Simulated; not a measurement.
# AgCl: properties of a relaxed candidate, part 2 of 4

The task, for AgCl: compute bands, density of states and charges, tighten the relaxation, compute its phonons and get the carriers' masses.

DFT PBE, scalar-relativistic, plane waves, PAW. The steps go on from the part before.

### 3 Relaxing to 0.001 eV/Å, on the response runs' mesh and smearing

The input, input.yaml:

```yaml
crystal:
  lattice:
    - [0.0, 3.0296700899, 3.0296700899]
    - [3.0296700899, 0.0, 3.0296700899]
    - [3.0296700899, 3.0296700899, 0.0]
  atoms:
    - { symbol: Ag, position: [0.0, 0.0, 0.0] }
    - { symbol: Cl, position: [0.25, 0.25, 0.25] }
basis:
  ecutwfc: 420
kpoints:
  mp_grid: { grid: [8, 8, 8] }
hamiltonian:
  xc: pbe
scf:
  occupations: { method: fixed }
output:
  forces: true
  stress: true
  eigenvalues: true
relax:
  adjacent_minimum: "off"
  f_tol: 0.001
  max_steps: 60
  cell: { stress_tol: 0.01 }
```

Command:

```bash
> dft run input.yaml --threads 1 --pin off --max-ram 2048MiB --backend cpu --events-out ev --progress --plain --runs-dir out
```

The program printed, cut to the lines that bear on the results:

```text
Warning: RAYON_NUM_THREADS=1 ignored (pool sized by the plan → 1); use --threads N
[...]
Pseudopotentials: kind: paw
Pseudopotential: Ag, paw, valence charge 19, recommended cutoff 420 eV (normal), Ag.paw
Pseudopotential: Cl, paw, valence charge 7, recommended cutoff 420 eV (normal), Cl.paw
Functional definition: PBE
[...]
Crystal: 2 atoms, lattice volume = 55.618 Å³
[...]
--- Relaxed structure (1 steps of the walk, 1 accepted, 1 SCFs on fresh bases) ---
  F+E_penalty+E_count = -8670.94841621 eV   max|allowed force component| = 7.055e-17 eV/Å   (the final SCF, on the basis selected at the relaxed cell)
  cell:  # Å, volume = 55.6181 Å³
    - [0.0, 3.0296700899, 3.0296700899]
    - [3.0296700899, 0.0, 3.0296700899]
    - [3.0296700899, 3.0296700899, 0.0]
  atoms:
    - { symbol: Ag, position: [0.0, 0.0, 0.0] }
    - { symbol: Cl, position: [0.25, 0.25, 0.25] }
```

Wall time 4.5 s (1 thread of Arm Neoverse V2, shared host); peak memory 0.31 GiB.

Step by step:

| step | E - E(step 1) (eV/cell) | largest force component (eV/Å) | pressure (GPa) | volume (Å³) |
| --- | --- | --- | --- | --- |
| 1 | 0.0000 | 0.0000 | 0.00 | 55.62 |
| 2 | 0.0000 | 0.0000 | -0.01 | 55.62 |

Step 1 is the start. Step 2 repeats the geometry before it on a plane-wave basis chosen anew for that cell, so its energy need not be comparable with the rows above.

Lengths and angles in the start's conventional setting:

|  | before | after | change |
| --- | --- | --- | --- |
| a (Å) | 6.059 | 6.059 | 0.0 % |
| b (Å) | 6.059 | 6.059 | 0.0 % |
| c (Å) | 6.059 | 6.059 | 0.0 % |
| volume (Å³/atom) | 27.81 | 27.81 | 0.0 % |
| shortest distance (Å) | 2.624 | 2.624 | 0.0 % |
| space group (0.01 Å) | F-43m | F-43m | same |

Forces and stress were held to the start's 24 operations: a distortion of lower symmetry was not tested.

### 4 Changing settings: dispersion d3bjatm, occupations.method methfessel_paxton, occupations.width 0.05, n_extra_bands 16

Edit input.yaml of step 3 so:

```diff
@@ -14,12 +14,9 @@
   xc: pbe
+  dispersion: d3bjatm
 scf:
-  occupations: { method: fixed }
+  occupations: { method: methfessel_paxton, width: 0.05 }
+  n_extra_bands: 16
 output:
   forces: true
+  eigenvalues: true
   stress: true
-  eigenvalues: true
-relax:
-  adjacent_minimum: "off"
-  f_tol: 0.001
-  max_steps: 60
-  cell: { stress_tol: 0.01 }
```

Command:

```bash
> dft run input.yaml --threads 1 --pin off --max-ram 2048MiB --backend cpu --events-out ev --progress --plain --runs-dir out
```

The program printed:

```text
Warning: RAYON_NUM_THREADS=1 ignored (pool sized by the plan → 1); use --threads N
scf.n_extra_bands = 16 over 13 filled bands (N_el = 26.0): the run solves 29 bands
Engine: dft, aarch64-unknown-linux-gnu
Pseudopotentials: kind: paw
Pseudopotential: Ag, paw, valence charge 19, recommended cutoff 420 eV (normal), Ag.paw
Pseudopotential: Cl, paw, valence charge 7, recommended cutoff 420 eV (normal), Cl.paw
Functional definition: PBE
  parameter kappa = 0.804
  parameter beta = 0.06672455060314922
  exchange = pbe_x(kappa = kappa, mu = beta*pi^2/3)
  correlation = pbe_c(beta = beta)
Crystal: 2 atoms, lattice volume = 55.618 Å³
Basis set: ecut = 420 eV, 1067 PW (Γ), exchange–correlation on 60×60×60 points (8 copies of the dense FFT grid, shifted against one another)
Bands: 29, of which v1, the nominal top of the filled ones, is band 13 counted from 1 (12 counted from 0)
Symmetry: 24 space group operations
Space group: F-43m (ITA 216), of the structure as read, at distance tolerance 3.8e-5 Å
k-points: 29 of 512 (time reversal used)
Non-local potential: Ag, projectors of the file, l = 0: 3, l = 1: 2, l = 2: 2, l = 3: 1
Non-local potential: Cl, projectors of the file, l = 0: 2, l = 1: 2, l = 2: 2
PAW form: soft (Blöchl's): semilocal exchange-correlation on the pseudo side does not see the compensation charge
PAW one-centre angular grid: Ag, 590 points (default); XC on 64 Gauss nodes
PAW one-centre angular grid: Cl, 110 points (default); XC on 64 Gauss nodes
Initial density: superposition of atomic densities (neutral atoms: chi_scale 0, normalization atom), corrected by the library's trained network
Initial wavefunctions: pseudopotential atomic-orbital guess
Functional: x = pbe(κ = 0.804, μ = 0.2195149727645171), c = pbe(β = 0.06672455060314922)
SCF iter   1: F=—  HF=-8671.408446 eV  |F-HF|=—  |Δ(HF+E_count)|=         —  Δρ=5.60e-4  dr2=2.55e-4  ethr=1.77e-3  ⟨swp⟩=5.7  Hψ=4039  notcnv=0  defer=74
preconditioner: auto → none  [insulator: Δε(μ)=1.292 eV  Ē_g=18.349 eV  σ=0.050 eV  W_gap=1.00  n_scr=14 (ndim 8)  ℏωp=21.1 eV  f_vac=0.220  D(μ)=-0.00/eV (n_scr^D=0)  ε∞_Penn≈2.3]
SCF iter   2: F=—  HF=-8671.409566 eV  |F-HF|=—  |Δ(HF+E_count)|=   1.12e-3  S|Δr|=    0.00e0  Δρ=5.78e-4  dr2=1.68e-4  ethr=9.81e-7  ⟨swp⟩=3.2  Hψ=1673  notcnv=0  defer=192
SCF iter   3: F=—  HF=-8671.409571 eV  |F-HF|=—  |Δ(HF+E_count)|=   4.41e-6  S|Δr|=    0.00e0  Δρ=1.91e-4  dr2=1.17e-5  ethr=6.45e-7  ⟨swp⟩=2.2  Hψ=697  notcnv=0  defer=192
SCF iter   4: F=—  HF=-8671.409640 eV  |F-HF|=—  |Δ(HF+E_count)|=   6.92e-5  S|Δr|=    0.00e0  Δρ=6.15e-5  dr2=2.10e-6  ethr=4.51e-8  ⟨swp⟩=2.0  Hψ=766  notcnv=0  defer=192
SCF iter   5: F=-8671.409645 eV  HF=-8671.409645 eV  |F-HF|=1.22e-7  |Δ(HF+E_count)|=   5.56e-6  S|Δr|=    0.00e0  Δρ=6.68e-6  dr2=3.41e-8  ethr=3.85e-10  ⟨swp⟩=8.3  Hψ=5069  notcnv=0
SCF 1 converged in 5 iterations: F = -8671.409645 eV  dr2 = 3.41e-8
SCF converged after 5 iterations
Stability not checked: this state was not tested for a lower state beside it, because cold or Methfessel-Paxton smearing, or corrected tetrahedra, fill the levels in a way that the test cannot read (fill_not_monotonic; see scf.lower_state_search)
Free energy (F): -8671.409645 eV
Harris-Foulkes:  -8671.409645 eV  (|F-HF|=1.22e-7)
Internal energy: -8671.409645 eV  (E = F + TS)
E sigma→0 (E₀):  -8671.409645 eV
Fermi energy:    5.332663 eV
Step filling:    the computed levels leave a gap of 1.2947 eV = 25.9 smearing widths at the electron count; against every level under it full and every level over it empty, smearing changes F+E_penalty+E_count by +1.49e-74 meV and its σ→0 estimate by -1.24e-72 meV
--- Per-component energies (eV) ---
  E_band       = -440.850371
  E_kinetic    = 688.703438
  E_local      = -3786.287316  (includes V_loc(G=0)·N_el)
  E_nonlocal   = 112.163082
  E_hartree    = 1655.845885
  E_xc         = -289.694518
  E_vxc        = -353.726433  (∫ρ·V_xc dr)
  E_paw        = -4564.608329  (= ΣΔE_a)
  E_vpaw       = -413.397980  (= ΣTr[D̂ρ^β])
  E_aug_tail   = 0.000399  (compensation charges beyond the density's cutoff)
  E_ewald      = -2487.071057
  E_disp       = -0.461229  (pairwise vdW)
  E_smearing   = 0.000000  (= −TS)
  E_closure    = 0.000000  (closes the sum)
  Σ components = -8671.409645   (vs F -8671.409645, Δ=0.00e0)
--- Forces (eV/Å), atoms counted from 1 ---
  atom   1  Ag    -0.00000000     0.00000000     0.00000000
  atom   2  Cl    -0.00000000     0.00000000     0.00000000
  max |Σ_I F_I| component: 1.73e-16 eV/Å
--- Stress (GPa, compression-positive) ---
       -1.451579       0.000000      -0.000000
       -0.000000      -1.451579       0.000000
        0.000000       0.000000      -1.451579
  P = ⅓ Tr σ = -1.4516 GPa (-14.516 kbar)
--- Band table (eV; the first three rows and the last of 29) ---
  k-point 0: bands = ["-84.7933", "-48.3274", "-48.3274", "-48.3274", "-9.9781", "0.8039", "0.8039", "0.8039", "2.6684", "2.6684", "4.6842", "4.6842", "4.6842", "5.9790", "12.7427", "12.7427", "12.7427", "17.0551", "17.0551", "17.3792", "18.9382", "18.9382", "18.9382", "20.5669", "26.2134", "26.2134", "26.2134", "27.3196", "27.3196"]
  k-point 1: bands = ["-84.7933", "-48.3275", "-48.3274", "-48.3274", "-9.9545", "0.7659", "0.8323", "0.8323", "2.6645", "2.6645", "4.3019", "4.6146", "4.6146", "6.4713", "12.2857", "12.8759", "12.8759", "16.5847", "16.5847", "17.7520", "18.6272", "19.8671", "19.8671", "21.9806", "24.1703", "24.9588", "24.9588", "27.6638", "27.6638"]
  k-point 2: bands = ["-84.7933", "-48.3278", "-48.3275", "-48.3275", "-9.8972", "0.7118", "0.8994", "0.8994", "2.6697", "2.6697", "3.6449", "4.4370", "4.4370", "7.3773", "11.6073", "13.0920", "13.0920", "16.3377", "16.3377", "17.0270", "20.4534", "21.6046", "21.6046", "21.6119", "22.8540", "22.8540", "24.6470", "27.7874", "27.7874"]
  k-point 28: bands = ["-84.7932", "-48.3280", "-48.3279", "-48.3277", "-9.7625", "0.8285", "0.9667", "1.3041", "2.6110", "2.8775", "2.9859", "3.0258", "3.7374", "10.1224", "10.8394", "12.5060", "13.2316", "15.8071", "17.8292", "18.0063", "18.4073", "20.2462", "21.9753", "23.9210", "24.0343", "25.1317", "25.9740", "26.1876", "26.7971"]
```

It took 2.6 s on 1 thread of Arm Neoverse V2, shared host; peak memory 0.32 GiB.

```
    run     ending                                           energy change  pressure (GPa)  gap (eV)  force (eV/Å)  cycles   time
 step 3  converged                                                       0             0.0      1.29          0.00      12  4.5 s
variant  converged  -230.6 meV/atom (σ→0) (offset of the dispersion model)            -1.5      1.29          0.00       5  2.6 s
```

Changing the dispersion term, smearing and band count moves the energy by -230.6 meV/atom (σ→0 values), and the pressure goes from 0.0 to -1.5 GPa.

(Part 2 of 4 ends here.)
